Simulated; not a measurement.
# CH4AlBFGaO: trial inputs and their diagnosis

4 inputs were typed for CH4AlBFGaO. Each is run as it stands; the log then has to tell whether the result can be used.

The runs use an electronic-structure code, Gaussian basis; the settings change from run to run.

## (1) The molecule

The structure was relaxed beforehand with PBE0-D4 in a triple-zeta def2 set.

SMILES `[OH][Ga]1[BH][Al]([F])[CH2]1`, 10 atoms, charge 0, spin multiplicity 1.

Atoms are counted from 1 here; the program's logs count them from 0.

Bond lengths: O1–Ga2 1.777 Å, O1–H7 0.960 Å, Ga2–B3 2.003 Å, Ga2–C6 2.075 Å, B3–Al4 2.046 Å, B3–H8 1.208 Å, Al4–F5 1.649 Å, Al4–C6 1.953 Å, C6–H9 1.103 Å, C6–H10 1.088 Å. Angles: Ga2–O1–H7 113.4°, O1–Ga2–B3 154.1°, O1–Ga2–C6 124.8°, B3–Ga2–C6 81.0°, Ga2–B3–Al4 93.8°, Ga2–B3–H8 108.7°, Al4–B3–H8 113.3°, B3–Al4–F5 145.3°, B3–Al4–C6 82.9°, F5–Al4–C6 131.8°, Ga2–C6–Al4 94.4°, Ga2–C6–H9 95.1°, Ga2–C6–H10 120.0°, Al4–C6–H9 107.2°, Al4–C6–H10 125.5°, H9–C6–H10 109.9°.

## (2) Try 1

File in.yaml:

```yaml
crystal:
  periodic: [false, false, false]
  atoms:
    - {symbol: O, position_ang: [-2.617750, -0.872137, 0.726074]}
    - {symbol: Ga, position_ang: [-0.940931, -0.775937, 0.145934]}
    - {symbol: B, position_ang: [0.648036, -1.424013, -0.886449]}
    - {symbol: Al, position_ang: [1.432863, 0.450630, -1.119596]}
    - {symbol: F, position_ang: [2.428670, 1.399042, -2.028681]}
    - {symbol: C, position_ang: [0.319748, 0.847008, 0.435231]}
    - {symbol: H, position_ang: [-2.848979, -0.173694, 1.342691]}
    - {symbol: H, position_ang: [1.312433, -2.133521, -0.169551]}
    - {symbol: H, position_ang: [-0.420442, 1.602936, 0.121650]}
    - {symbol: H, position_ang: [0.686342, 1.079696, 1.432696]}
basis:
  gaussian: {orbitals: x2c-TZVPPall}
hamiltonian: {xc: {name: PBE-QIDH}}
smearing: {width: 0.1}
output: {forces: true}
```

Run with:

```console
> dft run in.yaml --threads 4 --pin off --events-out ev --progress --plain --max-ram 10444MiB
```

Standard output:

```text
Error: YAML parse error: error: line 17 column 1: unknown field `smearing`, expected one of crystal, accuracy, basis, kpoints, hamiltonian, magnetization, projection, total_charge, correlation, batch, efield, external_charges, scf, relax, neb, saddle, md, ramp, phonons, dielectric, real_time, elastic, magnetic_configurations, gw, evaluate, workflow, output, checkpoint, execution
  --> <input>:17:1
   |
15 |   gaussian: {orbitals: x2c-TZVPPall}
16 | hamiltonian: {xc: {name: PBE-QIDH}}
17 | smearing: {width: 0.1}
   | ^ unknown field `smearing`, expected one of crystal, accuracy, basis, kpoints, hamiltonian, magnetization, projection, total_charge, correlation, batch, efield, external_charges, scf, relax, neb, saddle, md, ramp, phonons, dielectric, real_time, elastic, magnetic_configurations, gw, evaluate, workflow, output, checkpoint, execution
18 | output: {forces: true}
   |
```

It took 0.05 s on 4 threads of AMD EPYC 9R45, shared host.

What is wrong: The program refused the input. The input holds a key that doesn't belong there. To mend it, remove the key, or spell it as the input reference has it.

## (3) Try 2

File in.yaml:

```yaml
crystal:
  periodic: [false, false, false]
  atoms:
    - {symbol: O, position_ang: [-2.617750, -0.872137, 0.726074]}
    - {symbol: Ga, position_ang: [-0.940931, -0.775937, 0.145934]}
    - {symbol: B, position_ang: [0.648036, -1.424013, -0.886449]}
    - {symbol: Al, position_ang: [1.432863, 0.450630, -1.119596]}
    - {symbol: F, position_ang: [2.428670, 1.399042, -2.028681]}
    - {symbol: C, position_ang: [0.319748, 0.847008, 0.435231]}
    - {symbol: H, position_ang: [-2.848979, -0.173694, 1.342691]}
    - {symbol: H, position_ang: [1.312433, -2.133521, -0.169551]}
    - {symbol: H, position_ang: [-0.420442, 1.602936, 0.121650]}
    - {symbol: H, position_ang: [0.686342, 1.079696, 1.432696]}
basis:
  gaussian: {orbitals: def2-TZVPPP}
hamiltonian: {xc: {name: rPW86-PBE}}
output: {forces: true}
```

Launched as before.

Standard output:

```text
Error: <dir> can't be read: No such file or directory (os error 2)
```

Run time: 0.05 s. Hardware: 4 threads of AMD EPYC 9R45, shared host.

Diagnosis: Nothing was computed: the input was turned down at the start. The line that matters: «<dir> can't be read: No such file or directory (os error 2)» The program finds no basis under the name given. The cure: choose a basis that the program's library holds for every element.

## (4) Try 3

File in.yaml:

```yaml
crystal:
  periodic: [false, false, false]
  atoms:
    - {symbol: O, position_ang: [-5.778004, -2.087812, 1.733775]}
    - {symbol: Ga, position_ang: [-2.091310, -1.786251, 0.399792]}
    - {symbol: B, position_ang: [1.623107, -3.092992, -2.037498]}
    - {symbol: Al, position_ang: [3.176035, 1.073880, -2.336708]}
    - {symbol: F, position_ang: [5.578404, 3.164677, -4.495245]}
    - {symbol: C, position_ang: [0.735145, 1.784013, 0.996465]}
    - {symbol: H, position_ang: [-6.204609, -0.389318, 3.033770]}
    - {symbol: H, position_ang: [2.956435, -4.653244, -0.344199]}
    - {symbol: H, position_ang: [-1.057985, 3.436048, 0.222845]}
    - {symbol: H, position_ang: [1.535368, 2.077364, 2.986155]}
basis:
  gaussian: {orbitals: aug-cc-pVTZ}
hamiltonian: {xc: {name: wB97X-V}}
output: {forces: true}
```

Launched as before.

Standard output:

```text
Functional definition: wB97X-V
  name "wB97X-V"
  cite "Mardirossian & Head-Gordon, Phys. Chem. Chem. Phys. 16, 9904 (2014) doi:10.1039/C3CP54374A"
  cite "Becke, J. Chem. Phys. 107, 8554 (1997) doi:10.1063/1.475007"
  cite "Vydrov & Van Voorhis, J. Chem. Phys. 133, 244103 (2010) doi:10.1063/1.3521275"
  parameter omega = 0.3/bohr
  parameter cx = 0.167
  parameter cx1 = 0.603
  parameter cx2 = 1.194
  parameter css0 = 0.556
  parameter css1 = -0.257
  parameter cos0 = 1.219
  parameter cos1 = -1.850
  parameter b = 6.0
  parameter c = 0.01
  exchange = spin_sum(e_x_unif_sr(omega)*poly(b97_u_x, 1 - cx, cx1, cx2)) + cx*exact_x_sr(omega) + exact_x_lr(omega)
  correlation = spin_sum(e_c_pw_same_spin*poly(b97_u_same, css0, css1))
      + integral(e_c_pw_opposite_spin*poly(b97_u_opposite, cos0, cos1)) + vv10(b, c)
1944 factors; their error is unknown
662 factors; integrals over basis functions are off by at most 4.4e-5 eV
mean field evaluation 1: about -65448.1941 eV, gradient 1.0e2 eV
mean field evaluation 2: about -64638.9193 eV, gradient 3.0e2 eV
mean field evaluation 4: about -65467.7186 eV, gradient 6.4e1 eV
mean field evaluation 8: about -65476.9879 eV, gradient 1.8e0 eV
mean field evaluation 16: about -65477.1512 eV, gradient 2.3e-2 eV
mean field evaluation 32: about -65477.1513 eV, gradient 8.4e-5 eV
mean field -65477.15125430 eV, -2406.2409265883 hartree, gradient 8.4e-5 eV, S^2 0.000000; 0 other end points of the search recorded, 0 dependent functions left out
the calculation of the forces begins
reference -65477.15124737 eV, -2406.2409263338 hartree; 38, 38 occupied and 347, 347 virtual orbitals, 1944 factors
Total energy: -65477.15124737 eV, -2406.2409263338 hartree
Atom 0 at    -5.778004    -2.087812     1.733775 Å, force     0.438271     2.407868     1.405223 eV/Å
Atom 1 at    -2.091310    -1.786251     0.399792 Å, force    -1.209613    -0.052570     0.493847 eV/Å
Atom 2 at     1.623107    -3.092992    -2.037498 Å, force     1.188929    -1.379820     1.449004 eV/Å
Atom 3 at     3.176035     1.073880    -2.336708 Å, force     0.846414     0.766971    -0.735012 eV/Å
Atom 4 at     5.578404     3.164677    -4.495245 Å, force    -0.847471    -0.737555     0.756335 eV/Å
Atom 5 at     0.735145     1.784013     0.996465 Å, force    -0.269152     1.725001     2.088778 eV/Å
Atom 6 at    -6.204609    -0.389318     3.033770 Å, force     0.735300    -2.370353    -1.873323 eV/Å
Atom 7 at     2.956435    -4.653244    -0.344199 Å, force    -1.189156     1.379097    -1.469103 eV/Å
Atom 8 at    -1.057985     3.436048     0.222845 Å, force     1.742001    -1.505208     0.961119 eV/Å
Atom 9 at     1.535368     2.077364     2.986155 Å, force    -1.435523    -0.233431    -3.076869 eV/Å
Dipole moment:     0.630575    -1.313414     0.401644 e Å
```

It took 18 s on 4 threads of AMD EPYC 9R45, shared host; peak memory 2.5 GiB.

What is wrong: It ended without an error, which proves nothing about the input. The geometry is stretched to more than twice its size. The shortest distance is 2.16 Å (C6–H10), against 0.96 Å in the relaxed molecule. Its coordinates are also moved off the relaxed structure. Its energy is no property of the relaxed molecule. To mend it, use the relaxed coordinates.

## (5) Try 4

File in.yaml:

```yaml
crystal:
  periodic: [false, false, false]
  atoms:
    - {symbol: O, position_ang: [-2.617750, -0.872137, 0.726074]}
    - {symbol: Ga, position_ang: [-0.940931, -0.775937, 0.145934]}
    - {symbol: B, position_ang: [0.648036, -1.424013, -0.886449]}
    - {symbol: Al, position_ang: [1.432863, 0.450630, -1.119596]}
    - {symbol: F, position_ang: [2.428670, 1.399042, -2.028681]}
    - {symbol: C, position_ang: [0.319748, 0.847008, 0.435231]}
    - {symbol: H, position_ang: [-2.848979, -0.173694, 1.342691]}
    - {symbol: H, position_ang: [1.312433, -2.133521, -0.169551]}
    - {symbol: H, position_ang: [-0.420442, 1.602936, 0.121650]}
    - {symbol: H, position_ang: [0.686342, 1.079696, 1.432696]}
basis:
  gaussian: {orbitals: def2-SVP}
hamiltonian: {xc: {name: PBE}}
correlation: {method: rpa}
md: {timestep: 1 fs, n_steps: 30, ensemble: nve, temperature: 700, initial_velocities: maxwell_boltzmann, seed: 905}
```

Same command.

Standard output:

```text
Error: forces are implemented only for Hartree–Fock and Kohn–Sham states of molecules, for MP2, coupled cluster and FCI on these and for active spaces without a correction or with SC-NEVPT2: ask for no forces
```

Run time: 0.05 s. Hardware: 4 threads of AMD EPYC 9R45, shared host.

What is wrong: Refused before any calculation. The last message tells what the program can't do with this input.

## (6) How the tries ended

| try | level | ended | cause | time |
| --- | --- | --- | --- | --- |
| 1 | PBE-QIDH/x2c-TZVPPall | refused | the input holds a key that doesn't belong there | 0.05 s |
| 2 | rPW86-PBE/def2-TZVPPP | refused | the program finds no basis under the name given | 0.05 s |
| 3 | wB97X-V/aug-cc-pVTZ | converged | the geometry is stretched to more than twice its size | 18 s |
| 4 | RPA/def2-SVP | refused | see the message | 0.05 s |

3 refused, 1 converged. A refusal costs next to no computing time. The dangerous case is the input that converges on a wrong geometry, charge, spin, basis or grid: often only a look at the input shows it.
